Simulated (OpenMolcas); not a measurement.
# SiCl2OF (SMILES [O][Si](F)(Cl)Cl): a chain of runs, part 4 of 4

OpenMolcas 26.06. Earlier steps stand in the parts before.

## 6. An energy scan at MC-PDFT[tPBE](3,3)/ANO-R1 (sfX2C, RICD fitting) (run 5)

step5.input

```
>>> EXPORT MOLCAS_PRINT=2
>>> COPY $CurrDir/step2.RasOrb $Project.RasOrb
>>> ForEach K in (1, 2, 3, 4, 5, 6, 7, 8, 9)

&GATEWAY
  Coord = $CurrDir/point$K.xyz
  Basis = ANO-R1
  Group = NoSym
  RICD

&SEWARD

&RASSCF
  FileOrb = $Project.RasOrb
  Spin = 2
  Nactel = 3 0 0
  Inactive = 31
  Ras2 = 3
  OrbListing = Nothing

&MCPDFT
  KSDFT = T:PBE
>>> EndDo
```

Run with:

```bash
$ export MOLCAS_MEM=1860
$ pymolcas step5.input > step5.log
```

Output:

```text
--- Start Module: gateway ---

                                              &GATEWAY

                       available to each process: 1.9 GB of memory, 1 thread

++    Symmetry information:
      ---------------------

                    Character Table for C1

                             E
                    a        1  x, y, xy, Rz, z, xz, Ry, yz, Rx, I
--

++    Basis set information:
      ----------------------

      Basis set label: O.ANO-R...3S2P1D.

      Electronic valence basis set:
      ------------------
      Associated Effective Charge   8.000000 au
      Associated Actual Charge      8.000000 au
      Nuclear Model: Finite nucleus - Gaussian distribution
        Gaussian exponent, Xi/bohr**(-2):  5.86314E+08

      Shell  nPrim  nBasis  Cartesian Spherical Contaminant
         s      13       3        X
         p       8       2        X
         d       4       1                 X

      Basis set label: SI.ANO-R...4S3P1D.

      Electronic valence basis set:
      ------------------
      Associated Effective Charge  14.000000 au
      Associated Actual Charge     14.000000 au
      Nuclear Model: Finite nucleus - Gaussian distribution
        Gaussian exponent, Xi/bohr**(-2):  4.34677E+08

      Shell  nPrim  nBasis  Cartesian Spherical Contaminant
         s      16       4        X
         p      11       3        X
         d       7       1                 X

      Basis set label: F.ANO-R...3S2P1D.

      Electronic valence basis set:
      ------------------
      Associated Effective Charge   9.000000 au
      Associated Actual Charge      9.000000 au
      Nuclear Model: Finite nucleus - Gaussian distribution
        Gaussian exponent, Xi/bohr**(-2):  5.35469E+08

      Shell  nPrim  nBasis  Cartesian Spherical Contaminant
         s      13       3        X
         p       8       2        X
         d       4       1                 X

      Basis set label: CL.ANO-R...4S3P1D.

      Electronic valence basis set:
      ------------------
      Associated Effective Charge  17.000000 au
      Associated Actual Charge     17.000000 au
      Nuclear Model: Finite nucleus - Gaussian distribution
        Gaussian exponent, Xi/bohr**(-2):  3.84638E+08

      Shell  nPrim  nBasis  Cartesian Spherical Contaminant
         s      17       4        X
         p      11       3        X
         d       7       1                 X
--

++    Molecular structure info:
      -------------------------

                    ************************************************
                    **** Cartesian Coordinates / bohr, angstrom ****
                    ************************************************

     Center  Label                x              y              z                     x              y              z
        1      O1               2.098186      -2.077879       0.898058              1.110312      -1.099566       0.475232
        2      SI2             -0.175533      -0.030171       0.370636             -0.092888      -0.015966       0.196132
        3      F3              -1.784846       0.331647       2.477620             -0.944500       0.175500       1.311100
        4      CL4             -2.236468      -1.501323      -2.464709             -1.183488      -0.794466      -1.304268
        5      CL5              1.475521       3.300093      -0.420971              0.780812       1.746334      -0.222768

                    ***************************************
                    *    InterNuclear Distances / bohr    *
                    ***************************************

               1 O1            2 SI2           3 F3            4 CL4           5 CL5
    1 O1       0.000000
    2 SI2      3.105008        0.000000
    3 F3       4.835159        2.675852        0.000000
    4 CL4      5.516325        3.801437        5.290592        0.000000
    5 CL5      5.572264        3.800431        5.276693        6.403853        0.000000

                    *******************************************
                    *    InterNuclear Distances / angstrom    *
                    *******************************************

               1 O1            2 SI2           3 F3            4 CL4           5 CL5
    1 O1       0.000000
    2 SI2      1.643100        0.000000
    3 F3       2.558656        1.416000        0.000000
    4 CL4      2.919114        2.011634        2.799661        0.000000
    5 CL5      2.948715        2.011102        2.792306        3.388773        0.000000
--

            Nuclear Potential Energy            375.38632618 au

--- Stop Module: gateway /rc=_RC_ALL_IS_WELL_ ---
--- Module gateway spent 1 second ---

--- Start Module: seward ---

                                              &SEWARD

                       available to each process: 1.9 GB of memory, 1 thread

               SEWARD will generate:
                  Multipole Moment integrals up to order  2
                  Kinetic Energy integrals
                  Nuclear Attraction integrals (finite nuclei - Gaussian type)
                  One-Electron Hamiltonian integrals
                  Velocity integrals
                  Relativistic X2C integrals
                  Orbital angular momentum around ( -0.2398   0.2643  -0.2190 )
                  Velocity quadrupole around ( -0.2398   0.2643  -0.2190 )
                  Atomic mean-field integrals
                  RI decomposed two-electron repulsion integrals stored Cholesky style
                   - acCD auxiliary basis
                   - CD Threshold:   1.00E-04

[... 112 lines left out ...]
      Convergence after 41 iterations
[... 12 lines left out ...]
      conf/sym  111     Coeff  Weight
[... 14 lines left out ...]
      RASSCF energy for state  1                  -1386.04670984
[... 42 lines left out ...]
      Dipole Moment (debye):
[... 135 lines left out ...]
      Wave function energy weight                0.00
[... 242 lines left out ...]
      Nuclear repulsion energy =  367.61229813
[... 89 lines left out ...]
      printout of CI-coefficients larger than  0.05 for root  1
[... 9 lines left out ...]
      *                                                    Final results                                                     *
[... 19 lines left out ...]
::    RASSCF root number  1 Total energy:  -1386.07286386
[... 108 lines left out ...]
      Spin density orbitals for root   1 are written to the SPDORB.1 file
[... 117 lines left out ...]
      Total MCPDFT energy for state   1                                 -1388.02909882
[... 259 lines left out ...]
      Convergence after 18 iterations
[... 12 lines left out ...]
      conf/sym  111     Coeff  Weight
[... 14 lines left out ...]
      RASSCF energy for state  1                  -1386.06101586
[... 42 lines left out ...]
      Dipole Moment (debye):
[... 134 lines left out ...]
      Wave function energy weight                0.00
[... 241 lines left out ...]
      Nuclear repulsion energy =  352.28833020
[... 89 lines left out ...]
      printout of CI-coefficients larger than  0.05 for root  1
[... 9 lines left out ...]
      *                                                    Final results                                                     *
[... 19 lines left out ...]
::    RASSCF root number  1 Total energy:  -1386.01890916
[... 107 lines left out ...]
      Spin density orbitals for root   1 are written to the SPDORB.1 file
[... 117 lines left out ...]
      Total MCPDFT energy for state   1                                 -1387.97736057
[... 259 lines left out ...]
      Convergence after 18 iterations
[... 12 lines left out ...]
      conf/sym  111     Coeff  Weight
[... 14 lines left out ...]
      RASSCF energy for state  1                  -1385.96004308
[... 42 lines left out ...]
      Dipole Moment (debye):
[... 134 lines left out ...]
      Wave function energy weight                0.00
[... 242 lines left out ...]
      Nuclear repulsion energy =  333.31967585
[... 89 lines left out ...]
      printout of CI-coefficients larger than  0.05 for root  1
[... 9 lines left out ...]
      *                                                    Final results                                                     *
[... 19 lines left out ...]
::    RASSCF root number  1 Total energy:  -1385.90977007
[... 108 lines left out ...]
      Spin density orbitals for root   1 are written to the SPDORB.1 file
[... 117 lines left out ...]
      Total MCPDFT energy for state   1                                 -1387.84985650
[... 259 lines left out ...]
      Convergence after 13 iterations
[... 12 lines left out ...]
      conf/sym  111     Coeff  Weight
[... 15 lines left out ...]
      RASSCF energy for state  1                  -1385.88428128
[... 42 lines left out ...]
      Dipole Moment (debye):
[... 134 lines left out ...]
      Wave function energy weight                0.00
[... 242 lines left out ...]
      Nuclear repulsion energy =  315.03843254
[... 89 lines left out ...]
      printout of CI-coefficients larger than  0.05 for root  1
[... 11 lines left out ...]
      *                                                    Final results                                                     *
[... 19 lines left out ...]
::    RASSCF root number  1 Total energy:  -1385.87693391
[... 108 lines left out ...]
      Spin density orbitals for root   1 are written to the SPDORB.1 file
[... 117 lines left out ...]
      Total MCPDFT energy for state   1                                 -1387.78515551
[... 259 lines left out ...]
      Convergence after  8 iterations
[... 12 lines left out ...]
      conf/sym  111     Coeff  Weight
[... 16 lines left out ...]
      RASSCF energy for state  1                  -1385.87602606
[... 42 lines left out ...]
      Dipole Moment (debye):
[... 50 lines left out ...]
      Atom A       Atom B       Bond Order
      -------------------------------------------------------------------------------------
      NBO located      0.999 non-bonded electrons on atom O1
      NBO located      0.995 non-bonded electrons on atom SI2
      NBO located      1.000 non-bonded electrons on atom SI2
      NBO located      0.999 non-bonded electrons on atom SI2
      NBO located      0.998 non-bonded electrons on atom SI2
      NBO located      0.998 non-bonded electrons on atom SI2
      NBO located      1.000 non-bonded electrons on atom F3
      NBO located      1.001 non-bonded electrons on atom F3
      NBO located      0.998 non-bonded electrons on atom CL4
      NBO located      1.000 non-bonded electrons on atom CL4
      NBO located      1.000 non-bonded electrons on atom CL4
      NBO located      1.000 non-bonded electrons on atom CL4
      NBO located      1.000 non-bonded electrons on atom CL4
      NBO located      1.002 non-bonded electrons on atom CL5
      NBO located      0.998 non-bonded electrons on atom CL5
      NBO located      1.000 non-bonded electrons on atom CL5
      NBO located      1.000 non-bonded electrons on atom CL5
      NBO located      1.000 non-bonded electrons on atom CL5
      NBO located      1.000 non-bonded electrons on atom CL5
      The remaining   14.688 electrons are to be considered as diffuse
--

--

      Average orbitals are written to the RASORB file
      Natural orbitals for root   1 are written to the RASORB.1 file
      Spin density orbitals for root   1 are written to the SPDORB.1 file

--- Stop Module: rasscf /rc=_RC_ALL_IS_WELL_ ---
--- Module rasscf spent 1 second ---

--- Start Module: mcpdft ---

                                              &MCPDFT

                       available to each process: 1.9 GB of memory, 1 thread

 ###############################################################################
 ###    WARNING: Deprecation warning: KSDF should be replaced                ###
 ###    with FUNC keyword                                                    ###
 ###############################################################################

++    Wave function specifications:
      -----------------------------

      Number of closed shell electrons          62
      Number of electrons in active shells       3
      Max number of holes in RAS1 space          0
      Max nr of electrons in RAS3 space          0
      Number of inactive orbitals               31
      Number of active orbitals                  3
      Number of secondary orbitals              48
      Spin quantum number                      0.5
      State symmetry                             1
      Number of CSFs                             8
      Number of RASSCF root(s) available         1
--

++    Orbital specifications:
      -----------------------

      Symmetry species                           1
                                                 a
      Frozen orbitals                            0
      Inactive orbitals                         31
      Active orbitals                            3
      RAS1 orbitals                              0
      RAS2 orbitals                              3
      RAS3 orbitals                              0
      Secondary orbitals                        48
      Deleted orbitals                           0
      Number of basis functions                 82
--

++    MCPDFT specifications:
      ----------------------

      Cholesky decomposition                     On
      Type of calculation                        MC-PDFT
      On-Top Functional                          T:PBE
      Exchange scaling factor                    1.00
      Correlation scaling factor                 1.00
      Wave function energy weight                0.00
--

      Numerical integration parameters
      --------------------------------
      Radial quadrature type:                         MHL
      Size of radial grid:                            75
      Lebedev angular grid:                           29
      Angular grid pruned with the crowding factor:  3.00E+00
                                 and fading factor:  6.00E+00
      Screening threshold for integral computation:   1.00E-11
      Radial quadrature accuracy:                     1.00E-25
      Maximum batch size:                             128
      AO values are stored on disk

++    DFT functional specifications:
      ------------------------------
      Using Libxc version: 6.2.2
      Please cite the following reference:
      S. Lehtola, C. Steigemann, M. J.T. Oliveira, and M. A.L. Marques.,  SoftwareX 7, 1–5 (2018) doi:10.1016/j.softx.2017.11.002

      * Perdew, Burke & Ernzerhof
        - J. P. Perdew, K. Burke, and M. Ernzerhof.,  Phys. Rev. Lett. 77, 3865 (1996) doi:10.1103/PhysRevLett.77.3865
        - J. P. Perdew, K. Burke, and M. Ernzerhof.,  Phys. Rev. Lett. 78, 1396 (1997) doi:10.1103/PhysRevLett.78.1396
      * Perdew, Burke & Ernzerhof
        - J. P. Perdew, K. Burke, and M. Ernzerhof.,  Phys. Rev. Lett. 77, 3865 (1996) doi:10.1103/PhysRevLett.77.3865
        - J. P. Perdew, K. Burke, and M. Ernzerhof.,  Phys. Rev. Lett. 78, 1396 (1997) doi:10.1103/PhysRevLett.78.1396
--
   File JOBOLD not found -- use JOBIPH.
      The MO-coefficients are taken from the file:
      JOBIPH
 Reference MC-SCF energies taken from JOBIPH

++    MC-PDFT RESULTS, STATE 0001
      ---------------------------

      MCSCF reference energy                                            -1385.87602606

      Integrated total density:                                                 65.000
      Integrated alpha density before functional transformation:                33.000
      Integrated  beta density before functional transformation:                32.000
      Integrated alpha density  after functional transformation:                33.997
      Integrated  beta density  after functional transformation:                31.003
      Integrated alpha tau     before functional transformation:                 0.000
      Integrated  beta tau     before functional transformation:                 0.000
      Integrated alpha tau      after functional transformation:                 0.000
      Integrated  beta tau      after functional transformation:                 0.000
      NOTE:
      Densities after transformation are intermediate quantities
      and should not be interpreted as real spin densities

      Exchange energy scaling factor                                          1.000000
      Correlation energy scaling factor                                       1.000000

      Integrated alpha exchange energy                                      -47.879856
      Integrated beta  exchange energy                                      -45.957846
      Integrated  correlation   energy                                       -2.411737

      Nuclear Repulsion energy                                            304.97059677
      CASSCF contribution energy                                        -1291.53319925
      On-top energy                                                       -96.24943927

      Total MCPDFT energy for state   1                                 -1387.78263852
--

::    MCPDFT root number  1 Total energy:  -1387.78263852

--- Stop Module: mcpdft /rc=_RC_ALL_IS_WELL_ ---

>>> END FOREACH

.##################.
.# Happy landing! #.
.##################.

    Timing: Wall=74.81 User=69.13 System=5.37
```

It took 75 s on 1 thread of Intel Xeon 6975P-C (Granite Rapids), shared host; peak memory 0.089 GiB.

The scan, from its lowest point:

```
F3–Si2 (Å)  energy (kJ/mol)
     1.416             74.6
     1.574              0.0
     1.731             27.2
     1.967            135.8
     2.282            298.4
     2.675            470.6
     3.148            594.9
     3.777            640.5
     4.721            647.1
```

## 7. What came out

This closing draws on all 4 parts.

| quantity | value |
| --- | --- |
| run 1, ROHF/ANO-R0: total energy | -1385.47650 Eh |
| run 1, ROHF/ANO-R0: dipole moment | 0.98 D |
| run 2, CASSCF(3,3)/ANO-R1: total energy | -1386.07286 Eh |
| run 2, CASSCF(3,3)/ANO-R1: dipole moment (CASSCF density) | 0.78 D |
| run 3, CASPT2(3,3)/ANO-R1: lowest energy of the scan | -1386.74942 Eh |
| run 4, SC-NEVPT2(3,3)/ANO-R1: lowest energy of the scan | -1386.74222 Eh |
| run 5, MC-PDFT[tPBE](3,3)/ANO-R1: lowest energy of the scan | -1388.02910 Eh |

Mulliken charges (run 1, ROHF/ANO-R0) run from -0.35 on F3 to +1.15 on Si2. The run (run 3, CASPT2(3,3)/ANO-R1) may have ended on a state above the lowest. The run (run 4, SC-NEVPT2(3,3)/ANO-R1) may have ended on a state above the lowest. The run (run 5, MC-PDFT[tPBE](3,3)/ANO-R1) may have ended on a state above the lowest.
